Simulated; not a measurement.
# CdSe: energy and stress against strain, part 2 of 2

The task, for CdSe: strain the cell along the Voigt pattern (1, -1, 0, 0, 0, 0).

DFT PBEsol, scalar-relativistic, plane waves, PAW.

### Step 7. At ε = -0.0750

Input file input.yaml:

```yaml
crystal:
  lattice:
    - [0.0, 3.08950485, 2.873958]
    - [2.65841115, 0.0, 2.873958]
    - [2.65841115, 3.08950485, 0.0]
  atoms:
    - { symbol: Cd, position: [0.0, 0.0, 0.0] }
    - { symbol: Se, position: [0.5, 0.5, 0.5] }
basis:
  ecutwfc: 420
kpoints:
  mp_grid: { grid: [14, 14, 14] }
hamiltonian:
  xc: pbesol
scf:
  occupations: { method: gaussian, width: 0.15 }
output:
  forces: true
  stress: true
  eigenvalues: true
  write_density: true
  write_potential: true
  elf: true
  volumetric_format: npy
```

On the command line:

```
dft run input.yaml --threads 1 --pin off --max-ram 1228MiB --backend cpu --events-out ev --progress --plain --runs-dir out
```

The log of the run (excerpt; [...] marks lines left out):

```text
[...]
SCF converged after 7 iterations
Free energy (F): -13609.098832 eV
[...]
E sigma→0 (E₀):  -13609.097114 eV
Entropy (-TS):   -0.003436 eV (-1.718 meV/atom)
Fermi energy:    10.131638 eV
[...]
--- Forces (eV/Å), atoms counted from 1 ---
  atom   1  Cd     0.00000000     0.00000000     0.00000000
  atom   2  Se    -0.00000000    -0.00000000    -0.00000000
[...]
--- Stress (GPa, compression-positive) ---
        3.855473       0.000000      -0.000000
        0.000000      -5.558780      -0.000000
       -0.000000      -0.000000      -2.931466
  P = ⅓ Tr σ = -1.5449 GPa (-15.449 kbar)
--- Band table (eV; the first three rows and the last of 428) ---
  k-point 0: bands = ["-91.8705", "-52.9742", "-52.9736", "-52.9629", "-36.8999", "-36.8897", "-36.8652", "-36.8369", "-36.8358", "-3.1009", "1.9622", "2.0149", "2.0468", "2.0769", "2.1398", "8.7723", "9.3781", "9.6494", "10.0905", "18.0972", "18.2910", "18.7122"]
[...]
```

Wall time 28 s (1 thread of an x86-64 CPU, shared host); peak memory 0.62 GiB.

The maps below are laid out on this run's own conventional cell (a, b, c = 5.317, 5.748, 6.179 Å).

Density in a lattice plane of the grid's cell (edges 5.32 and 6.18 Å, at 0.000 of the third edge), which holds Cd and Se.

Values in e/Å³, 12 rows by 10 columns:
```
 9.06  2.86  0.32  0.37  1.52  6.51  1.52  0.37  0.32  2.86
 0.55  0.29  0.12  0.15  0.36  0.53  0.36  0.15  0.11  0.28
 0.17  0.13  0.07  0.07  0.13  0.17  0.13  0.07  0.07  0.13
 0.53  0.36  0.15  0.12  0.29  0.55  0.28  0.11  0.15  0.36
 6.51  1.52  0.37  0.32  2.86  9.06  2.86  0.32  0.37  1.52
41.50  5.58  0.54  0.56  8.33 26.58  8.33  0.56  0.54  5.58
 6.51  1.52  0.37  0.32  2.86  9.06  2.86  0.32  0.37  1.52
 0.53  0.36  0.15  0.11  0.28  0.55  0.29  0.12  0.15  0.36
 0.17  0.13  0.07  0.07  0.13  0.17  0.13  0.07  0.07  0.13
 0.55  0.28  0.11  0.15  0.36  0.53  0.36  0.15  0.12  0.29
 9.06  2.86  0.32  0.37  1.52  6.51  1.52  0.37  0.32  2.86
26.58  8.33  0.56  0.54  5.58 41.50  5.58  0.54  0.56  8.33
```
Columns run along the first of these edges and rows up along the second, over one cell in 10 and 12 even steps from the bottom left corner. Atoms in the plane (fractional): Cd at (0.00, 0.00), Cd at (0.50, 0.50), Se at (0.00, 0.50), Se at (0.50, 0.00).

ELF in the same plane.

Ten even steps from ' ' (0.08) to '@' (0.92):
```
%%**==::..--**%%##==::==##%%**--..::==**
++==--....::**%%%%%%##%%%%%%**::....--==
::::..    ..==##%%%%%%%%%%##==..    ..::
            ::==****##****==::          
::::....      ....::::::....      ....::
##****==::                      ::==****
%%%%%%##==..    ..::::::..    ..==##%%%%
##%%%%%%**::....--==++==--....::**%%%%%%
::==##%%**--..::==**%%**==::..--**%%##==
  ::**%%##--..--++%%@@%%++--..--##%%**::
::==##%%**--..::==**%%**==::..--**%%##==
##%%%%%%**::....--==++==--....::**%%%%%%
%%%%%%##==..    ..::::::..    ..==##%%%%
##****==::                      ::==****
::::....      ....::::::....      ....::
            ::==****##****==::          
::::..    ..==##%%%%%%%%%%##==..    ..::
++==--....::**%%%%%%##%%%%%%**::....--==
%%**==::..--**%%##==::==##%%**--..::==**
@@%%++--..--##%%**::  ::**%%##--..--++%%
```
Columns run along the first of these edges and rows up along the second, over one cell in 20 and 20 even steps from the bottom left corner. Atoms in the plane (fractional): Cd at (0.00, 0.00), Cd at (0.50, 0.50), Se at (0.00, 0.50), Se at (0.50, 0.00).

Both are smooth fields of the valence electrons: close to the nuclei they are not physical.

Maxima of ELF outside the ion cores: 0.81 in the shell around Se, 0.8 Å from Se.

### Step 8. Point ε = 0.0375

Input file input.yaml:

```yaml
crystal:
  lattice:
    - [0.0, 2.766184575, 2.873958]
    - [2.981731425, 0.0, 2.873958]
    - [2.981731425, 2.766184575, 0.0]
  atoms:
    - { symbol: Cd, position: [0.0, 0.0, 0.0] }
    - { symbol: Se, position: [0.5, 0.5, 0.5] }
basis:
  ecutwfc: 420
kpoints:
  mp_grid: { grid: [14, 14, 14] }
hamiltonian:
  xc: pbesol
scf:
  occupations: { method: gaussian, width: 0.15 }
output:
  forces: true
  stress: true
  eigenvalues: true
```

On the command line:

```
dft run input.yaml --threads 1 --pin off --max-ram 1228MiB --backend cpu --events-out ev --progress --plain --runs-dir out
```

The log of the run (excerpt; [...] marks lines left out):

```text
Warning: RAYON_NUM_THREADS=1 ignored (pool sized by the plan → 1); use --threads N
[...]
[... 4 set-up lines as earlier in the session ...]
[...]
Crystal: 2 atoms, lattice volume = 47.409 Å³
Basis set: ecut = 420 eV, 925 PW (Γ), exchange–correlation on 54×60×60 points (8 copies of the dense FFT grid, shifted against one another)
Bands: 22, of which v1, the nominal top of the filled ones, is band 18 counted from 1 (17 counted from 0)
[... 2 set-up lines as earlier in the session ...]
k-points: 428 of 2744
[...]
SCF iter   1: F=—  HF=-13609.172465 eV  |F-HF|=—  |Δ(HF+E_count)|=         —  Δρ=4.33e-3  dr2=1.02e-2  ethr=1.77e-3  ⟨swp⟩=5.0  Hψ=37488  notcnv=0
[...]
SCF iter   7: F=-13609.169781 eV  HF=-13609.169781 eV  |F-HF|=5.65e-9  |Δ(HF+E_count)|=   2.84e-7  Δρ=7.39e-6  dr2=2.13e-8  ethr=2.78e-10  ⟨swp⟩=5.0  Hψ=40529  notcnv=0
[...]
SCF converged after 7 iterations
Free energy (F): -13609.169781 eV
[...]
E sigma→0 (E₀):  -13609.167816 eV
Entropy (-TS):   -0.003931 eV (-1.965 meV/atom)
Fermi energy:    9.976471 eV
[...]
--- Forces (eV/Å), atoms counted from 1 ---
  atom   1  Cd     0.00000000     0.00000000    -0.00000000
  atom   2  Se    -0.00000000     0.00000000    -0.00000000
[...]
--- Stress (GPa, compression-positive) ---
       -5.176573       0.000000      -0.000000
        0.000000      -1.079695      -0.000000
       -0.000000      -0.000000      -3.689764
  P = ⅓ Tr σ = -3.3153 GPa (-33.153 kbar)
--- Band table (eV; the first three rows and the last of 428) ---
  k-point 0: bands = ["-91.8939", "-52.9941", "-52.9932", "-52.9915", "-36.9488", "-36.9429", "-36.9285", "-36.9147", "-36.9146", "-3.0570", "1.9912", "2.0040", "2.0340", "2.0348", "2.0780", "9.0059", "9.2781", "9.4698", "9.9073", "18.3252", "18.5319", "18.6934"]
[...]
```

It took 18 s on 1 thread of an x86-64 CPU, shared host; peak memory 0.65 GiB.

### Step 9. At ε = 0.1312

Changes to input.yaml since step 8:

```diff
@@ -2,5 +2,5 @@
   lattice:
-    - [0.0, 2.766184575, 2.873958]
-    - [2.981731425, 0.0, 2.873958]
-    - [2.981731425, 2.766184575, 0.0]
+    - [0.0, 2.4968947104, 2.873958]
+    - [3.2510212896, 0.0, 2.873958]
+    - [3.2510212896, 2.4968947104, 0.0]
   atoms:
```

On the command line:

```
dft run input.yaml --threads 1 --pin off --max-ram 1228MiB --backend cpu --events-out ev --progress --plain --runs-dir out
```

The log of the run (excerpt; [...] marks lines left out):

```text
Warning: RAYON_NUM_THREADS=1 ignored (pool sized by the plan → 1); use --threads N
[...]
[... 4 set-up lines as earlier in the session ...]
[...]
Crystal: 2 atoms, lattice volume = 46.658 Å³
Basis set: ecut = 420 eV, 927 PW (Γ), exchange–correlation on 54×60×60 points (8 copies of the dense FFT grid, shifted against one another)
Bands: 22, of which v1, the nominal top of the filled ones, is band 18 counted from 1 (17 counted from 0)
[... 2 set-up lines as earlier in the session ...]
k-points: 428 of 2744
[...]
SCF iter   1: F=—  HF=-13608.840320 eV  |F-HF|=—  |Δ(HF+E_count)|=         —  Δρ=4.29e-3  dr2=1.01e-2  ethr=1.77e-3  ⟨swp⟩=5.1  Hψ=38402  notcnv=0
[...]
SCF iter   7: F=-13608.838016 eV  HF=-13608.838016 eV  |F-HF|=8.53e-10  |Δ(HF+E_count)|=   2.86e-7  Δρ=8.60e-6  dr2=3.03e-8  ethr=2.78e-10  ⟨swp⟩=3.0  Hψ=37621  notcnv=0
[...]
SCF converged after 7 iterations
Free energy (F): -13608.838016 eV
[...]
E sigma→0 (E₀):  -13608.836280 eV
Entropy (-TS):   -0.003472 eV (-1.736 meV/atom)
Fermi energy:    10.458853 eV
[...]
--- Forces (eV/Å), atoms counted from 1 ---
  atom   1  Cd     0.00000000     0.00000000     0.00000000
  atom   2  Se    -0.00000000     0.00000000    -0.00000000
[...]
--- Stress (GPa, compression-positive) ---
       -4.943975       0.000000      -0.000000
        0.000000      17.147920      -0.000000
       -0.000000      -0.000000      -0.539787
  P = ⅓ Tr σ = 3.8881 GPa (38.881 kbar)
--- Band table (eV; the first three rows and the last of 428) ---
  k-point 0: bands = ["-91.8098", "-52.9366", "-52.9136", "-52.8862", "-36.7443", "-36.7233", "-36.6910", "-36.6376", "-36.6364", "-3.2341", "1.9247", "2.0584", "2.0731", "2.1786", "2.2603", "8.4765", "9.6519", "9.7943", "10.6116", "17.6908", "18.4667", "19.1377"]
[...]
```

Run time: 20 s. Hardware: 1 thread of an x86-64 CPU, shared host; peak memory 0.65 GiB.

### Step 10. All points together

All points in order; energies are free energies above the reference cell:

| ε | ΔE (meV/atom) | stress on the pattern (GPa) | pressure (GPa) |
| --- | --- | --- | --- |
| -0.1500 | 252.3 | -28.32 | 6.7 |
| -0.0750 | 45.8 | -9.41 | -1.5 |
| 0.0000 | 0.0 | 0.00 | -3.9 |
| 0.0375 | 10.3 | 4.10 | -3.3 |
| 0.1125 | 119.1 | 17.02 | 1.6 |
| 0.1312 | 176.2 | 22.09 | 3.9 |

Not run, since symmetry makes them alike: 0.1500 repeats -0.1500, -0.1125 repeats 0.1125, 0.0750 repeats -0.0750, -0.0375 repeats 0.0375. Energy, pressure and gap are the same there.

### Step 11. What came out

This closing draws on all 2 parts.

```
                                                              quantity    value
slope of the stress at ε = 0, from the points at -0.0750, 0 and 0.0375  115 GPa
```

The slope of the stress at zero strain, 115 GPa, estimates C11 + C22 − 2 C12 with clamped ions in this Cartesian frame; letting the atoms relax could not make it stiffer. The step is wide, so higher orders mix in. The reference stands under -3.9 GPa, so this is no zero-stress constant. No sampled point lies below the undisturbed cell. Spin polarisation is off in the runs that give these values; a magnetic solution could lie lower.
